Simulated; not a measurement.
# ScCo: the effect of target pressure

The system is ScCo.

```
Co Sc
1.0
     3.14500    0.00000    0.00000
     0.00000    3.14500    0.00000
     0.00000    0.00000    3.14500
Co Sc
1 1
Cartesian
  0.0000 0.0000 0.0000
  1.5725 1.5725 1.5725
```

Alike in all runs:

- Program: an electronic-structure code
- Task: relaxation of cell and atoms
- Functional: r2SCAN
- Potentials or basis: built-in PAW
- Cutoff: 500 eV (not typed: the program's choice for these potentials)
- k mesh: 8 × 8 × 8
- Occupations: fermi-dirac, width 0.05 eV
- Spin: collinear spin, ferromagnetic start
- Starting moments: [2.0, 0.0] μB

Each run relaxes the cell or the atoms first.

```tsv
target pressure	relaxed volume (Å³/atom)	moment (μB)
0 GPa	15.46	0.36
2 GPa	15.18	0.36
5 GPa	14.80	0.36
10 GPa	?	?
20 GPa	13.35	0.26
30 GPa	12.66	0.21
```

Q: What does the run with target pressure 10 GPa give?

A: Relaxed volume 14.25 Å³/atom; moment 0.34 μB.

Worked out: In Murnaghan's law V^(-B') rises as a straight line in P. The other rows fit best with B' = 3.3, V0 = 15.46 Å³/atom and B0 = 106 GPa, which gives 14.24 Å³/atom at 10 GPa, against the run's 14.25. A parabola through the other rows of the moment, of slope -0.005 μB per GPa there, gives 0.32 μB, against the run's 0.34.

Caveats: the magnetic or orbital state may not be the lowest; the plane-wave basis is chosen anew once the cell has moved, so the energies of steps on either side of that aren't comparable; the PAW data sets come from PBE, with cores solved anew for the run's functional, which leaves a small shift of forces and pressure; the volume moved by over 15 % (some runs).

Timing: 6 timed runs behind this (r2SCAN cell relaxation; inputs of 2 atoms) took 20 to 40 s of wall time each (median 30 s), on 2 threads of Arm Neoverse V1. Launch command: `dft run input.yaml --threads 2 --pin off --max-ram 5632MiB --backend cpu --events-out ev --progress --plain --runs-dir out`. The hosts were shared, and the program was a development build.
